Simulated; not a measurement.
# TeAs: convergence and cost, part 3 of 4

Aim, for TeAs: relax the cell with several choices of dispersion correction.

DFT r2SCAN, scalar-relativistic, plane waves, PAW for the base; runs at other levels say so in their headings and inputs. Steps at another level of theory say so in their titles or inputs.

## (5) Relaxation, dispersion correction: D4

input.yaml reads:

```yaml
crystal:
  lattice:
    - [0.0, 2.967667, 2.967667]
    - [2.967667, 0.0, 2.967667]
    - [2.967667, 2.967667, 0.0]
  atoms:
    - { symbol: Te, position: [0.5, 0.5, 0.5] }
    - { symbol: As, position: [0.0, 0.0, 0.0] }
basis:
  ecutwfc: 500
kpoints:
  mp_grid: { grid: [12, 12, 12] }
hamiltonian:
  xc: r2scan
  dispersion: d4
scf:
  occupations: { method: gaussian, width: 0.1 }
output:
  forces: true
  stress: true
  eigenvalues: true
relax:
  adjacent_minimum: "off"
  f_tol: 0.01
  max_steps: 60
  cell: { stress_tol: 0.05 }
```

On the command line:

```console
dft run input.yaml --threads 1 --pin off --max-ram 2560MiB --backend cpu --events-out ev --progress --plain --runs-dir out
```

The log of the run:

```text
Warning: RAYON_NUM_THREADS=1 ignored (pool sized by the plan → 1); use --threads N
Engine: dft, x86_64-unknown-linux-gnu
Pseudopotentials: kind: paw
Pseudopotential: Te, paw, valence charge 16, recommended cutoff 500 eV (meta_gga), Te.paw
Pseudopotential: As, paw, valence charge 15, recommended cutoff 500 eV (meta_gga), As.paw
Functional definition: r2SCAN
  parameter k0 = 0.174
  parameter k1 = 0.065
  parameter a1 = 4.9479
  exchange = r2scan_x(k0 = k0, k1 = k1, a1 = a1)
  correlation = r2scan_c
Crystal: 2 atoms, lattice volume = 52.273 Å³
Basis set: ecut = 500 eV, 1363 PW (Γ), exchange–correlation on 128×128×128 points (64 copies of the dense FFT grid, shifted against one another)
Bands: 20, of which v1, the nominal top of the filled ones, is band 16 counted from 1 (15 counted from 0)
Symmetry: 48 space group operations
Space group: Fm-3m (ITA 225), of the structure as read, at distance tolerance 3.7e-5 Å
k-points: 72 of 1728
Non-local potential: Te, projectors of the file, l = 0: 2, l = 1: 2, l = 2: 2, l = 3: 2
Non-local potential: As, projectors of the file, l = 0: 2, l = 1: 2, l = 2: 3, l = 3: 1
PAW form: soft (Blöchl's): semilocal exchange-correlation on the pseudo side does not see the compensation charge
PAW frozen core: Te, regenerated for the run's functional (the file was generated under x = pbe(κ = 0.804, μ = 0.2195149727645171), c = pbe(β = 0.06672455060314922))
PAW frozen core: As, regenerated for the run's functional (the file was generated under x = pbe(κ = 0.804, μ = 0.2195149727645171), c = pbe(β = 0.06672455060314922))
PAW one-centre angular grid: Te, 590 points (default); XC on 160 Gauss nodes
PAW one-centre angular grid: As, 590 points (default); XC on 160 Gauss nodes
Initial density: superposition of atomic densities (neutral atoms: chi_scale 0, normalization atom), corrected by the library's trained network
Initial wavefunctions: pseudopotential atomic-orbital guess
Functional: x = r2scan, c = r2scan; τ floored in thin density (d = 2e-4 eV/Å³)
SCF iter   1: F=—  HF=-11859.421660 eV  |F-HF|=—  |Δ(HF+E_count)|=         —  Δρ=4.25e-3  dr2=1.90e-2  dr2_τ=7.29e-4  ethr=1.77e-3  ⟨swp⟩=5.5  Hψ=6860  notcnv=0
preconditioner: auto → Kerker (q_TF=auto, 2.501 Å⁻¹)  [metal: Δε(μ)=0.013 eV  Ē_g=10.635 eV  σ=0.100 eV  W_gap=0.07  n_scr=14 (ndim 8)  ℏωp=17.0 eV  f_vac=0.009  D(μ)=1.06/eV (n_scr^D=8)]
SCF iter   2: F=—  HF=-11859.427781 eV  |F-HF|=—  |Δ(HF+E_count)|=   6.12e-3  Δρ=2.33e-3  dr2=4.45e-3  dr2_τ=4.36e-5  ethr=6.14e-5  ⟨swp⟩=2.0  Hψ=3035  notcnv=0  defer=36
SCF iter   3: F=—  HF=-11859.427521 eV  |F-HF|=—  |Δ(HF+E_count)|=   2.60e-4  Δρ=1.15e-3  dr2=1.05e-3  dr2_τ=8.78e-6  ethr=1.44e-5  ⟨swp⟩=1.1  Hψ=1420  notcnv=0  defer=36
SCF iter   4: F=—  HF=-11859.427566 eV  |F-HF|=—  |Δ(HF+E_count)|=   4.46e-5  Δρ=3.44e-4  dr2=8.94e-5  dr2_τ=6.18e-7  ethr=3.40e-6  ⟨swp⟩=2.0  Hψ=1674  notcnv=0  defer=36
SCF iter   5: F=—  HF=-11859.427582 eV  |F-HF|=—  |Δ(HF+E_count)|=   1.57e-5  Δρ=1.07e-4  dr2=1.13e-5  dr2_τ=6.83e-8  ethr=2.88e-7  ⟨swp⟩=1.6  Hψ=1524  notcnv=0  defer=36
SCF iter   6: F=—  HF=-11859.427581 eV  |F-HF|=—  |Δ(HF+E_count)|=   3.82e-7  Δρ=2.58e-5  dr2=2.71e-7  dr2_τ=3.99e-9  ethr=3.66e-8  ⟨swp⟩=2.0  Hψ=1805  notcnv=0  defer=36
SCF iter   7: F=-11859.427581 eV  HF=-11859.427581 eV  |F-HF|=2.17e-9  |Δ(HF+E_count)|=  1.16e-10  Δρ=4.62e-6  dr2=7.92e-9  dr2_τ=3.76e-10  ethr=3.23e-10  ⟨swp⟩=7.8  Hψ=6569  notcnv=0
SCF 1 converged in 7 iterations: F = -11859.427581 eV  dr2 = 7.92e-9
relax step   1: F+E_penalty+E_count = -11859.42758115 eV  Δ(F+E_penalty+E_count) = +0.000e0 eV  max|allowed force component| = 1.752e-29 eV/Å  Δτ_max = 0.0000 Å  P = -1.987 GPa  Ω = 52.273 Å³  (7 SCF iters, dr2 threshold 1.00e-7 eV, accepted)
Crystal: 2 atoms, lattice volume = 49.472 Å³
Basis set: ecut = 500 eV, 1243 PW (Γ), exchange–correlation on 128×128×128 points (64 copies of the dense FFT grid, shifted against one another)
Initial density: handed on by an earlier stage of this run
Initial wavefunctions: those handed on with the density
iter 1 solved again at ethr=8.96e-6 eV; its pass at ethr=3.10e-3 eV (dr2=2.78e-3 eV) is discarded
SCF iter   1: F=—  HF=-11859.406036 eV  |F-HF|=—  |Δ(HF+E_count)|=         —  Δρ=1.70e-3  dr2=2.79e-3  dr2_τ=7.46e-3  ethr=8.96e-6  ⟨swp⟩=2.0  Hψ=8652  notcnv=0
preconditioner: auto → Kerker (q_TF=auto, 2.524 Å⁻¹)  [metal: Δε(μ)=0.051 eV  Ē_g=10.936 eV  σ=0.100 eV  W_gap=0.28  n_scr=14 (ndim 8)  ℏωp=17.5 eV  f_vac=0.003  D(μ)=1.10/eV (n_scr^D=8)]
SCF iter   2: F=—  HF=-11859.430458 eV  |F-HF|=—  |Δ(HF+E_count)|=   2.44e-2  Δρ=1.34e-3  dr2=1.52e-3  dr2_τ=7.04e-6  ethr=8.96e-6  ⟨swp⟩=2.8  Hψ=2446  notcnv=0
SCF iter   3: F=—  HF=-11859.430444 eV  |F-HF|=—  |Δ(HF+E_count)|=   1.38e-5  Δρ=4.37e-4  dr2=1.59e-4  dr2_τ=1.74e-6  ethr=4.89e-6  ⟨swp⟩=2.2  Hψ=2046  notcnv=0
SCF iter   4: F=—  HF=-11859.430384 eV  |F-HF|=—  |Δ(HF+E_count)|=   5.98e-5  Δρ=2.23e-4  dr2=3.85e-5  dr2_τ=3.06e-7  ethr=5.14e-7  ⟨swp⟩=2.0  Hψ=2201  notcnv=0
SCF iter   5: F=—  HF=-11859.430384 eV  |F-HF|=—  |Δ(HF+E_count)|=   7.54e-7  Δρ=9.76e-5  dr2=7.80e-6  dr2_τ=7.55e-8  ethr=1.24e-7  ⟨swp⟩=2.0  Hψ=1780  notcnv=0
SCF iter   6: F=—  HF=-11859.430384 eV  |F-HF|=—  |Δ(HF+E_count)|=   2.67e-7  Δρ=3.43e-5  dr2=7.90e-7  dr2_τ=9.73e-9  ethr=2.52e-8  ⟨swp⟩=2.6  Hψ=1817  notcnv=0
SCF iter   7: F=-11859.430384 eV  HF=-11859.430384 eV  |F-HF|=3.45e-8  |Δ(HF+E_count)|=   2.33e-7  Δρ=9.99e-6  dr2=3.29e-8  dr2_τ=9.48e-10  ethr=6.45e-10  ⟨swp⟩=5.8  Hψ=5961  notcnv=0
SCF 2 converged in 7 iterations: F = -11859.430384 eV  dr2 = 3.29e-8
relax step   2: F+E_penalty+E_count = -11859.43038427 eV  Δ(F+E_penalty+E_count) = -2.803e-3 eV  max|allowed force component| = 2.314e-29 eV/Å  Δτ_max = 0.0000 Å  P = +1.900 GPa  Ω = 49.472 Å³  energy of the carried Pulay correction = +3.139e-4 eV  (7 SCF iters, dr2 threshold 2.00e-7 eV, accepted)
Crystal: 2 atoms, lattice volume = 50.802 Å³
iter 1 solved again at ethr=2.13e-6 eV; its pass at ethr=3.10e-3 eV (dr2=6.61e-4 eV) is discarded
SCF iter   1: F=—  HF=-11859.430434 eV  |F-HF|=—  |Δ(HF+E_count)|=         —  Δρ=8.18e-4  dr2=6.71e-4  dr2_τ=1.82e-3  ethr=2.13e-6  ⟨swp⟩=2.0  Hψ=8614  notcnv=0
preconditioner: auto → LDOS  [metal: Δε(μ)=0.050 eV  Ē_g=10.753 eV  σ=0.100 eV  W_gap=0.27  n_scr=14 (ndim 8)  ℏωp=17.3 eV  f_vac=0.011  D(μ)=1.06/eV (n_scr^D=8)  β→1.0]
SCF iter   2: F=—  HF=-11859.437513 eV  |F-HF|=—  |Δ(HF+E_count)|=   7.08e-3  Δρ=3.36e-4  dr2=6.28e-5  dr2_τ=2.05e-6  ethr=2.13e-6  ⟨swp⟩=2.0  Hψ=2221  notcnv=0
preconditioner: auto → Kerker (q_TF=auto, 2.513 Å⁻¹)  [metal: Δε(μ)=0.043 eV  Ē_g=10.769 eV  σ=0.100 eV  W_gap=0.24  n_scr=14 (ndim 8)  ℏωp=17.3 eV  f_vac=0.009  D(μ)=1.06/eV (n_scr^D=8)  β→0.5]
SCF iter   3: F=—  HF=-11859.437533 eV  |F-HF|=—  |Δ(HF+E_count)|=   2.07e-5  Δρ=1.16e-4  dr2=8.64e-6  dr2_τ=2.26e-7  ethr=2.03e-7  ⟨swp⟩=2.0  Hψ=2191  notcnv=0
SCF iter   4: F=—  HF=-11859.437533 eV  |F-HF|=—  |Δ(HF+E_count)|=   7.31e-7  Δρ=6.03e-5  dr2=2.36e-6  dr2_τ=4.90e-8  ethr=2.79e-8  ⟨swp⟩=2.0  Hψ=2201  notcnv=0
SCF iter   5: F=—  HF=-11859.437534 eV  |F-HF|=—  |Δ(HF+E_count)|=   1.05e-6  Δρ=2.66e-5  dr2=4.45e-7  dr2_τ=6.84e-9  ethr=7.62e-9  ⟨swp⟩=2.0  Hψ=1815  notcnv=0
SCF iter   6: F=-11859.437534 eV  HF=-11859.437534 eV  |F-HF|=1.54e-9  |Δ(HF+E_count)|=   2.04e-7  Δρ=4.53e-6  dr2=1.26e-8  dr2_τ=2.15e-10  ethr=6.45e-10  ⟨swp⟩=5.2  Hψ=5895  notcnv=0
SCF 3 converged in 6 iterations: F = -11859.437534 eV  dr2 = 1.26e-8
relax step   3: F+E_penalty+E_count = -11859.43753386 eV  Δ(F+E_penalty+E_count) = -7.150e-3 eV  max|allowed force component| = 1.233e-29 eV/Å  Δτ_max = 0.0000 Å  P = -0.095 GPa  Ω = 50.802 Å³  energy of the carried Pulay correction = +1.627e-4 eV  (6 SCF iters, dr2 threshold 2.00e-7 eV, accepted)
Crystal: 2 atoms, lattice volume = 50.738 Å³
iter 1 solved again at ethr=5.62e-9 eV; its pass at ethr=3.10e-3 eV (dr2=1.74e-6 eV) is discarded
SCF iter   1: F=—  HF=-11859.437546 eV  |F-HF|=—  |Δ(HF+E_count)|=         —  Δρ=3.78e-5  dr2=1.46e-6  dr2_τ=4.10e-6  ethr=5.62e-9  ⟨swp⟩=2.9  Hψ=8095  notcnv=0
preconditioner: auto → Kerker (q_TF=auto, 2.513 Å⁻¹)  [metal: Δε(μ)=0.044 eV  Ē_g=10.777 eV  σ=0.100 eV  W_gap=0.24  n_scr=14 (ndim 8)  ℏωp=17.3 eV  f_vac=0.009  D(μ)=1.06/eV (n_scr^D=8)]
SCF iter   2: F=—  HF=-11859.437561 eV  |F-HF|=—  |Δ(HF+E_count)|=   1.51e-5  Δρ=3.02e-5  dr2=8.01e-7  dr2_τ=3.51e-9  ethr=4.71e-9  ⟨swp⟩=3.0  Hψ=2225  notcnv=0
SCF iter   3: F=—  HF=-11859.437561 eV  |F-HF|=—  |Δ(HF+E_count)|=   1.76e-8  Δρ=9.78e-6  dr2=7.73e-8  dr2_τ=9.44e-10  ethr=2.58e-9  ⟨swp⟩=2.7  Hψ=2215  notcnv=0
SCF iter   4: F=-11859.437561 eV  HF=-11859.437561 eV  |F-HF|=7.19e-9  |Δ(HF+E_count)|=   2.35e-8  Δρ=5.22e-6  dr2=2.18e-8  dr2_τ=1.53e-10  ethr=7.21e-11  ⟨swp⟩=5.5  Hψ=5399  notcnv=0
SCF 4 converged in 4 iterations: F = -11859.437561 eV  dr2 = 2.18e-8
relax step   4: F+E_penalty+E_count = -11859.43756101 eV  Δ(F+E_penalty+E_count) = -2.715e-5 eV  max|allowed force component| = 1.298e-29 eV/Å  Δτ_max = 0.0000 Å  P = -0.004 GPa  Ω = 50.738 Å³  energy of the carried Pulay correction = +1.699e-4 eV  (4 SCF iters, dr2 threshold 2.24e-8 eV, accepted)
Initial wavefunctions: pseudopotential atomic-orbital guess (no wavefunctions were taken with the density)
iter 1 solved again at ethr=3.25e-8 eV; its pass at ethr=3.10e-3 eV (dr2=1.01e-5 eV) is discarded
SCF iter   1: F=—  HF=-11859.437401 eV  |F-HF|=—  |Δ(HF+E_count)|=         —  Δρ=1.52e-5  dr2=3.19e-8  dr2_τ=9.29e-8  ethr=3.25e-8  ⟨swp⟩=3.3  Hψ=10733  notcnv=0
preconditioner: auto → Kerker (q_TF=auto, 2.513 Å⁻¹)  [metal: Δε(μ)=0.044 eV  Ē_g=10.776 eV  σ=0.100 eV  W_gap=0.24  n_scr=14 (ndim 8)  ℏωp=17.3 eV  f_vac=0.009  D(μ)=1.06/eV (n_scr^D=8)]
SCF iter   2: F=—  HF=-11859.437402 eV  |F-HF|=—  |Δ(HF+E_count)|=   3.13e-7  Δρ=8.15e-6  dr2=9.83e-9  dr2_τ=1.45e-9  ethr=1.03e-10  ⟨swp⟩=2.1  Hψ=2555  notcnv=0
SCF iter   3: F=—  HF=-11859.437402 eV  |F-HF|=—  |Δ(HF+E_count)|=   2.70e-8  Δρ=2.00e-6  dr2=1.31e-9  dr2_τ=6.09e-11  ethr=3.17e-11  ⟨swp⟩=2.0  Hψ=1841  notcnv=0
SCF iter   4: F=—  HF=-11859.437402 eV  |F-HF|=—  |Δ(HF+E_count)|=   1.24e-9  Δρ=5.02e-7  dr2=1.67e-10  dr2_τ=2.73e-12  ethr=4.23e-12  ⟨swp⟩=3.0  Hψ=2260  notcnv=0
SCF iter   5: F=—  HF=-11859.437402 eV  |F-HF|=—  |Δ(HF+E_count)|=  1.82e-12  Δρ=2.42e-7  dr2=2.42e-11  dr2_τ=7.94e-13  ethr=1.00e-12  ⟨swp⟩=2.0  Hψ=1827  notcnv=0
SCF iter   6: F=-11859.437402 eV  HF=-11859.437402 eV  |F-HF|=3.64e-12  |Δ(HF+E_count)|=  2.00e-11  Δρ=3.95e-8  dr2=8.21e-13  dr2_τ=8.65e-15  ethr=1.00e-12  ⟨swp⟩=6.2  Hψ=5854  notcnv=0
SCF 5 converged in 6 iterations: F = -11859.437402 eV  dr2 = 8.21e-13
relax step   5: F+E_penalty+E_count = -11859.43740155 eV  Δ(F+E_penalty+E_count) = +1.595e-4 eV  max|allowed force component| = 9.171e-30 eV/Å  Δτ_max = 0.0000 Å  P = -0.006 GPa  Ω = 50.738 Å³  stress off target by 6.26e-3 GPa  SCF on the basis re-selected at this cell (its energy is not comparable with the rows above)  (6 SCF iters)
basis re-selected at this cell: Δ(F+E_penalty+E_count) = +1.595e-4 eV, ΔP = -0.002 GPa vs the last step (what re-selecting the basis moved, of the pressure what is left beyond the Pulay correction that the steps carried, after the strain that the cell walked since its last selection, with what the two solves' SCF thresholds leave and, on support functions, any second-order correction that the steps lacked; it is no measure of the basis error at this ecutwfc). This SCF's stress stands 6.26e-3 GPa from its target on what of the cell is left free (relax.cell.stress_tol is 5.00e-2 GPa) and its largest allowed force component is 9.17e-30 eV/Å (relax.f_tol is 1.00e-2 eV/Å): within both
SCF converged after 6 iterations
Free energy (F): -11859.437402 eV
Harris-Foulkes:  -11859.437402 eV  (|F-HF|=3.64e-12)
Internal energy: -11859.432109 eV  (E = F + TS)
E sigma→0 (E₀):  -11859.434755 eV
Entropy (-TS):   -0.005292 eV (-2.646 meV/atom)
Fermi energy:    10.787225 eV
--- Per-component energies (eV) ---
  E_band       = -488.881243
  E_kinetic    = 282.227075
  E_local      = -2752.464612  (includes V_loc(G=0)·N_el)
  E_nonlocal   = -981.135899
  E_hartree    = 1658.175950
  E_xc         = -189.168604
  E_vxc        = -196.132670  (∫ρ·V_xc dr)
  E_paw        = -6532.846088  (= ΣΔE_a)
  E_vpaw       = -169.100560  (= ΣTr[D̂ρ^β])
  E_aug_tail   = -0.000043  (compensation charges beyond the density's cutoff)
  E_vtau       = 11.373617  (kinetic-family band-sum trace: ∫τ·v_τ [+ j·A + Jᵃ·Aᵃ] dr)
  E_ewald      = -3342.705251
  E_disp       = -0.342086  (pairwise vdW)
  E_core_change = -1.172552  (= ΣΔE_core)
  E_smearing   = -0.005292  (= −TS)
  E_closure    = 0.000000  (closes the sum)
  Σ components = -11859.437402   (vs F -11859.437402, Δ=0.00e0)
--- Forces (eV/Å), atoms counted from 1 ---
  atom   1  Te     0.00000000    -0.00000000    -0.00000000
  atom   2  As    -0.00000000    -0.00000000     0.00000000
  max |Σ_I F_I| component: 1.74e-29 eV/Å
--- Stress (GPa, compression-positive) ---
       -0.006263      -0.000000      -0.000000
        0.000000      -0.006263      -0.000000
        0.000000      -0.000000      -0.006263
  P = ⅓ Tr σ = -0.0063 GPa (-0.063 kbar)
--- Band table (eV; the first three rows and the last of 72) ---
  k-point 0: bands = ["-27.7019", "-27.7019", "-27.7016", "-27.7016", "-27.7016", "-26.0750", "-26.0750", "-26.0731", "-26.0731", "-26.0731", "-4.3090", "3.8371", "7.9136", "7.9136", "7.9136", "13.3071", "13.3071", "13.3071", "16.1288", "16.1288"]
  k-point 1: bands = ["-27.7018", "-27.7018", "-27.7015", "-27.7014", "-27.7014", "-26.0752", "-26.0752", "-26.0731", "-26.0731", "-26.0731", "-4.2262", "3.5073", "7.9332", "7.9332", "8.1003", "12.9523", "12.9523", "13.0662", "16.0769", "16.2935"]
  k-point 2: bands = ["-27.7016", "-27.7016", "-27.7013", "-27.7008", "-27.7008", "-26.0758", "-26.0758", "-26.0732", "-26.0731", "-26.0731", "-3.9789", "2.6991", "7.9990", "7.9990", "8.4931", "12.1684", "12.1684", "12.4914", "16.1550", "16.7791"]
  k-point 71: bands = ["-27.7015", "-27.7002", "-27.7002", "-27.6995", "-27.6978", "-26.0777", "-26.0770", "-26.0730", "-26.0730", "-26.0724", "-1.0623", "-0.4997", "4.6899", "4.6899", "9.6130", "10.1492", "15.9913", "15.9913", "16.6389", "16.6389"]
--- Relaxed structure (4 steps of the walk, 4 accepted, 1 SCFs on fresh bases) ---
  F+E_penalty+E_count = -11859.43740155 eV   max|allowed force component| = 9.171e-30 eV/Å   (the final SCF, on the basis selected at the relaxed cell)
  cell:  # Å, volume = 50.7377 Å³
    - [-4.839897094322165e-34, 2.938327802745171, 2.938327802745171]
    - [2.938327802745171, -1.8852876521713683e-33, 2.938327802745171]
    - [2.938327802745171, 2.938327802745171, -9.425731923928196e-34]
  atoms:
    - { symbol: Te, position: [0.5, 0.5, 0.5] }
    - { symbol: As, position: [-7.436126519361961e-36, 5.746097764948498e-36, 8.450143771988458e-36] }
```

Run time: 1.7 min. Hardware: 1 thread of Intel Xeon at 2.50GHz (Skylake/Cascade Lake), shared host; peak memory 0.57 GiB.

Relaxation path:

```csv
step,E - E(step 1) (eV/cell),largest force component (eV/Å),pressure (GPa),volume (Å³)
1,0.0000,0.0000,-1.99,52.27
2,-0.0028,0.0000,1.90,49.47
3,-0.0100,0.0000,-0.09,50.80
4,-0.0100,0.0000,0.00,50.74
5,-0.0098,0.0000,-0.01,50.74
```

Step 1 is the start. Step 5 repeats the geometry before it on a plane-wave basis chosen anew for that cell, so its energy need not be comparable with the rows above.

Lengths and angles in the start's conventional setting:

|  | before | after | change |
| --- | --- | --- | --- |
| a (Å) | 5.935 | 5.877 | -1.0 % |
| b (Å) | 5.935 | 5.877 | -1.0 % |
| c (Å) | 5.935 | 5.877 | -1.0 % |
| volume (Å³/atom) | 26.14 | 25.37 | -2.9 % |
| shortest distance (Å) | 2.968 | 2.938 | -1.0 % |
| space group (0.01 Å) | Fm-3m | Fm-3m | same |

Forces and stress were held to the start's 48 operations: a distortion of lower symmetry was not tested.

Read-out: -5929.7174 eV/atom at zero smearing, volume 25.37 Å³/atom and no gap on the mesh.

(Part 3 of 4 ends here.)
